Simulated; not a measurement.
# C₈H₁₈O: a spread of methods and bases, part 2 of 2

Gaussian basis; the settings change from run to run. The steps go on from the part before.

## (8) PBE-QIDH/def2-TZVPD

Set apart from the defaults: unrestricted orbitals, coordinates scaled by 1.25.

Contents of in.yaml:

```yaml
crystal:
  periodic: [false, false, false]
  atoms:
    - {symbol: C, position_ang: [-2.843812, -1.460939, -2.845094]}
    - {symbol: C, position_ang: [-0.951252, -1.317109, -2.939660]}
    - {symbol: C, position_ang: [-0.082443, -1.334909, -1.244225]}
    - {symbol: C, position_ang: [-0.474935, 0.176373, -0.161724]}
    - {symbol: C, position_ang: [0.320384, 0.136213, 1.570809]}
    - {symbol: C, position_ang: [2.232267, 0.058900, 1.554352]}
    - {symbol: C, position_ang: [3.095972, 1.477244, 0.627309]}
    - {symbol: C, position_ang: [-0.293210, 1.595504, 2.630596]}
    - {symbol: O, position_ang: [-2.040484, 1.592825, 2.887075]}
    - {symbol: H, position_ang: [-3.404660, -0.400620, -2.193262]}
    - {symbol: H, position_ang: [-3.397524, -1.512269, -4.092320]}
    - {symbol: H, position_ang: [-3.214450, -2.597569, -2.180513]}
    - {symbol: H, position_ang: [-0.611698, -0.167494, -3.604561]}
    - {symbol: H, position_ang: [-0.462568, -2.348224, -3.695798]}
    - {symbol: H, position_ang: [1.268721, -1.417181, -1.447769]}
    - {symbol: H, position_ang: [-0.434060, -2.478287, -0.570692]}
    - {symbol: H, position_ang: [-1.825532, 0.294018, 0.006490]}
    - {symbol: H, position_ang: [-0.081482, 1.316458, -0.814943]}
    - {symbol: H, position_ang: [-0.110987, -1.011500, 2.197960]}
    - {symbol: H, position_ang: [2.623639, -1.133351, 1.011136]}
    - {symbol: H, position_ang: [2.672485, 0.035385, 2.851598]}
    - {symbol: H, position_ang: [4.452641, 1.343073, 0.701736]}
    - {symbol: H, position_ang: [2.760852, 1.494971, -0.696462]}
    - {symbol: H, position_ang: [2.779248, 2.699024, 1.149009]}
    - {symbol: H, position_ang: [0.374530, 1.601378, 3.832440]}
    - {symbol: H, position_ang: [-0.020889, 2.782050, 2.009862]}
    - {symbol: H, position_ang: [-2.330766, 0.576035, 3.456664]}
basis:
  gaussian: {orbitals: def2-TZVPD}
magnetization: {spin_polarized: true, initial_magnetization: 0}
hamiltonian: {xc: {name: PBE-QIDH}}
output: {forces: true}
```

On the command line:

```bash
$ dft run in.yaml --threads 4 --pin off --events-out ev --progress --plain --max-ram 66560MiB --backend cuda --devices 0, --max-vram 37GiB
```

The log of the run (excerpt; [...] marks lines left out):

```text
Functional definition: PBE-QIDH
  name "PBE-QIDH"
  cite "Brémond, Sancho-García, Pérez-Jiménez & Adamo, J. Chem. Phys. 141, 031101 (2014) doi:10.1063/1.4890314"
  cite "Perdew, Burke & Ernzerhof, Phys. Rev. Lett. 77, 3865 (1996) doi:10.1103/PhysRevLett.77.3865"
[...]
3527 factors; integrals over basis functions are off by at most 9.7e-4 eV
[...]
mean field -10582.70490405 eV, -388.9072320087 hartree, gradient 9.1e-6 eV, S^2 0.000000; 0 other end points of the search recorded, 0 dependent functions left out
9 core orbitals not correlated: weight in the atoms' cores, before any rotation towards them, 1.000 or more for the frozen orbitals, at most 0.000 for the correlated occupied ones
reference -10582.70493186 eV, -388.9072330307 hartree; 28, 28 occupied and 461, 461 virtual orbitals, 3527 factors
second order -54.56151686 eV of doubles, -0.00000000 eV of singles
[...]
Atom 17 at    -0.081482     1.316458    -0.814943 Å, force    -1.186152    -3.971365     2.258789 eV/Å
Atom 18 at    -0.110987    -1.011500     2.197960 Å, force     1.489412     3.884578    -2.123837 eV/Å
Atom 19 at     2.623639    -1.133351     1.011136 Å, force    -1.477373     4.154259     1.725234 eV/Å
Atom 20 at     2.672485     0.035385     2.851598 Å, force    -1.578787     0.233740    -4.429709 eV/Å
Atom 21 at     4.452641     1.343073     0.701736 Å, force    -4.747543     0.317341    -0.156338 eV/Å
Atom 22 at     2.760852     1.494971    -0.696462 Å, force     1.055484    -0.197179     4.665085 eV/Å
Atom 23 at     2.779248     2.699024     1.149009 Å, force     1.001361    -4.346844    -1.708205 eV/Å
Atom 24 at     0.374530     1.601378     3.832440 Å, force    -2.493665    -0.176963    -4.072032 eV/Å
Atom 25 at    -0.020889     2.782050     2.009862 Å, force    -1.294640    -4.203145     2.101177 eV/Å
Atom 26 at    -2.330766     0.576035     3.456664 Å, force     1.959848     4.870842    -2.816775 eV/Å
Dipole moment:     0.337288    -0.282805     0.007429 e Å
```

Run time: 28 s. Hardware: 1 × H100 (card shared with other runs) with 4 threads of AMD EPYC 7R13, shared host; peak host memory 5.1 GiB.

Largest force 5.958 eV/Å, dipole 2.11 D, ⟨S²⟩ 0.000.

## (9) r2SCAN50/def2-SVPD

Options: a grid of angular degree 11.

Contents of in.yaml:

```yaml
crystal:
  periodic: [false, false, false]
  atoms:
    - {symbol: C, position_ang: [-2.275049, -1.168751, -2.276075]}
    - {symbol: C, position_ang: [-0.761001, -1.053687, -2.351728]}
    - {symbol: C, position_ang: [-0.065955, -1.067927, -0.995380]}
    - {symbol: C, position_ang: [-0.379948, 0.141099, -0.129379]}
    - {symbol: C, position_ang: [0.256307, 0.108970, 1.256647]}
    - {symbol: C, position_ang: [1.785813, 0.047120, 1.243482]}
    - {symbol: C, position_ang: [2.476778, 1.181795, 0.501847]}
    - {symbol: C, position_ang: [-0.234568, 1.276403, 2.104477]}
    - {symbol: O, position_ang: [-1.632387, 1.274260, 2.309660]}
    - {symbol: H, position_ang: [-2.723728, -0.320496, -1.754610]}
    - {symbol: H, position_ang: [-2.718019, -1.209815, -3.273856]}
    - {symbol: H, position_ang: [-2.571560, -2.078055, -1.744410]}
    - {symbol: H, position_ang: [-0.489359, -0.133995, -2.883649]}
    - {symbol: H, position_ang: [-0.370054, -1.878579, -2.956638]}
    - {symbol: H, position_ang: [1.014977, -1.133745, -1.158215]}
    - {symbol: H, position_ang: [-0.347248, -1.982629, -0.456554]}
    - {symbol: H, position_ang: [-1.460426, 0.235214, 0.005192]}
    - {symbol: H, position_ang: [-0.065185, 1.053167, -0.651955]}
    - {symbol: H, position_ang: [-0.088790, -0.809200, 1.758368]}
    - {symbol: H, position_ang: [2.098911, -0.906680, 0.808909]}
    - {symbol: H, position_ang: [2.137988, 0.028308, 2.281278]}
    - {symbol: H, position_ang: [3.562113, 1.074458, 0.561389]}
    - {symbol: H, position_ang: [2.208681, 1.195977, -0.557170]}
    - {symbol: H, position_ang: [2.223399, 2.159219, 0.919207]}
    - {symbol: H, position_ang: [0.299624, 1.281103, 3.065952]}
    - {symbol: H, position_ang: [-0.016711, 2.225640, 1.607890]}
    - {symbol: H, position_ang: [-1.864613, 0.460828, 2.765331]}
basis:
  gaussian: {orbitals: def2-SVPD, final_grid: {core_spheres: 5, valence_spheres: 4, degree: 11}}
hamiltonian: {xc: {name: r2SCAN50}}
```

The command is unchanged.

The log of the run (excerpt; [...] marks lines left out):

```text
Functional definition: r2SCAN50
  name "r2SCAN50"
  cite "Bursch, Neugebauer, Ehlert & Grimme, J. Chem. Phys. 156, 134105 (2022) doi:10.1063/5.0086040"
  cite "Furness, Kaplan, Ning, Perdew & Sun, J. Phys. Chem. Lett. 11, 8208 (2020) doi:10.1021/acs.jpclett.0c02405"
  cite "Furness, Kaplan, Ning, Perdew & Sun, J. Phys. Chem. Lett. 11, 9248 (2020) doi:10.1021/acs.jpclett.0c03077"
  parent r2scan
[...]
2932 factors; their error is unknown
[...]
mean field -10622.15101446 eV, -390.3568498288 hartree, gradient 1.9e-5 eV, S^2 0.000000; 0 other end points of the search recorded, 0 dependent functions left out
reference -10622.15101934 eV, -390.3568500081 hartree; 37, 37 occupied and 290, 290 virtual orbitals, 2932 factors
Total energy: -10622.15101934 eV, -390.3568500081 hartree
```

It took 2.8 s on 1 × H100 (card shared with other runs) with 4 threads of AMD EPYC 7R13, shared host.

## (10) B2GP-PLYP/def2-SVP

Set apart from the defaults: atoms shaken by 0.03 Å, a grid of angular degree 23, a point charge of -1.00 e beside it, high accuracy.

Contents of in.yaml:

```yaml
crystal:
  periodic: [false, false, false]
  atoms:
    - {symbol: C, position_ang: [-2.245906, -1.184175, -2.280041]}
    - {symbol: C, position_ang: [-0.789369, -1.006024, -2.338945]}
    - {symbol: C, position_ang: [-0.087085, -1.049851, -1.017028]}
    - {symbol: C, position_ang: [-0.449124, 0.085056, -0.156129]}
    - {symbol: C, position_ang: [0.261271, 0.080101, 1.216022]}
    - {symbol: C, position_ang: [1.762728, 0.066745, 1.246150]}
    - {symbol: C, position_ang: [2.474007, 1.148114, 0.542997]}
    - {symbol: C, position_ang: [-0.173203, 1.277179, 2.111405]}
    - {symbol: O, position_ang: [-1.594154, 1.219266, 2.279351]}
    - {symbol: H, position_ang: [-2.724858, -0.328176, -1.810290]}
    - {symbol: H, position_ang: [-2.712928, -1.208638, -3.306369]}
    - {symbol: H, position_ang: [-2.572461, -2.061975, -1.724952]}
    - {symbol: H, position_ang: [-0.508746, -0.138922, -2.933948]}
    - {symbol: H, position_ang: [-0.362408, -1.855598, -2.937945]}
    - {symbol: H, position_ang: [1.012984, -1.115591, -1.108602]}
    - {symbol: H, position_ang: [-0.312099, -2.007205, -0.395213]}
    - {symbol: H, position_ang: [-1.428219, 0.209946, 0.010459]}
    - {symbol: H, position_ang: [-0.060488, 1.099778, -0.648818]}
    - {symbol: H, position_ang: [-0.072710, -0.755019, 1.804913]}
    - {symbol: H, position_ang: [2.113054, -0.902795, 0.853986]}
    - {symbol: H, position_ang: [2.162331, -0.008999, 2.264932]}
    - {symbol: H, position_ang: [3.526385, 1.034999, 0.536596]}
    - {symbol: H, position_ang: [2.235267, 1.185352, -0.523640]}
    - {symbol: H, position_ang: [2.260639, 2.162382, 0.914061]}
    - {symbol: H, position_ang: [0.347153, 1.232402, 3.088261]}
    - {symbol: H, position_ang: [-0.058972, 2.250738, 1.603014]}
    - {symbol: H, position_ang: [-1.899431, 0.437603, 2.693873]}
basis:
  gaussian: {orbitals: def2-SVP, final_grid: {core_spheres: 8, valence_spheres: 7, degree: 23}, point_charges: [{charge: -1.00, position_ang: [7.187, 0.483, -0.581]}]}
hamiltonian: {xc: {name: B2GP-PLYP}}
accuracy: high
```

On the command line:

```bash
$ dft run in.yaml --threads 4 --pin off --events-out ev --progress --plain --max-ram 66560MiB --backend cpu
```

The log of the run (excerpt; [...] marks lines left out):

```text
Functional definition: B2GP-PLYP
  name "B2GP-PLYP"
  cite "Karton, Tarnopolsky, Lamère, Schatz & Martin, J. Phys. Chem. A 112, 12868 (2008) doi:10.1021/jp801805p"
  cite "Becke, Phys. Rev. A 38, 3098 (1988) doi:10.1103/PhysRevA.38.3098"
  cite "Lee, Yang & Parr, Phys. Rev. B 37, 785 (1988) doi:10.1103/PhysRevB.37.785"
[...]
5589 factors; integrals over basis functions are off by at most 6.8e-8 eV
[...]
mean field -10598.45876106 eV, -389.4861755757 hartree, gradient 4.8e-8 eV, S^2 0.000000; 0 other end points of the search recorded, 0 dependent functions left out
9 core orbitals not correlated: weight in the atoms' cores, before any rotation towards them, 1.000 or more for the frozen orbitals, at most 0.000 for the correlated occupied ones
reference -10598.45878149 eV, -389.4861763263 hartree; 28, 28 occupied and 179, 179 virtual orbitals, 5589 factors
second order -42.12591080 eV of doubles, -0.00000000 eV of singles
Total energy: -10613.62410937 eV, -390.0434918467 hartree
```

It took 16 s on 4 threads of AMD EPYC 7R13, shared host; peak memory 1.8 GiB.

## (11) All runs side by side

| level | charge | multiplicity | geometry | functions | energy (eV) | time |
| --- | --- | --- | --- | --- | --- | --- |
| r2SCANh/cc-pVTZ | 0 | 1 | relaxed | 522 | -10634.480 | 11 s |
| wPBEh/cc-pVDZ | 1 | 2 | relaxed | 216 | -10616.427 | 28 s |
| CCSD/def2-TZVP | 0 | 3 | relaxed | 387 | -10608.626 | 90 s |
| BHLYP/cc-pVTZ-DK | 0 | 1 | relaxed | 522 | -10639.087 | 21 s |
| B2PLYP/6-31++G** | 0 | 1 | relaxed | 279 | -10625.993 | 34 s |
| RPA/x2c-TZVPPall | 0 | 1 | scaled | 531 | -10641.351 | 8 s |
| PBE-QIDH/def2-TZVPD | 0 | 1 | scaled | 498 | -10600.892 | 28 s |
| r2SCAN50/def2-SVPD | 0 | 1 | relaxed | 327 | -10622.151 | 2.8 s |
| B2GP-PLYP/def2-SVP | 0 | 1 | shaken, point charge | 216 | -10613.624 | 16 s |

## (12) Summary of results

The summary covers parts 1 to 2.

| quantity | value |
| --- | --- |
| runs | 9 |
| quickest | r2SCAN50/def2-SVPD, 2.8 s |
| slowest | CCSD/def2-TZVP, 90 s |
| spread of total energies, same state and geometry | 16.9 eV |
| dipole, same state and geometry | 1.58 to 1.83 D |

In words: CCSD/def2-TZVP took 32 times as long as r2SCAN50/def2-SVPD. The jobs differ in tasks and options as well as level. The totals spread over 17 eV; they can't be compared across methods or bases. At the PBE0-D4/def2-TZVP geometry and in the same state, runs without warnings or point charges leave forces up to 0.61 eV/Å (BHLYP/cc-pVTZ-DK), against 6.0 eV/Å where the atoms were moved. At that geometry and state the dipole changes by 16 % between the lowest and highest value.
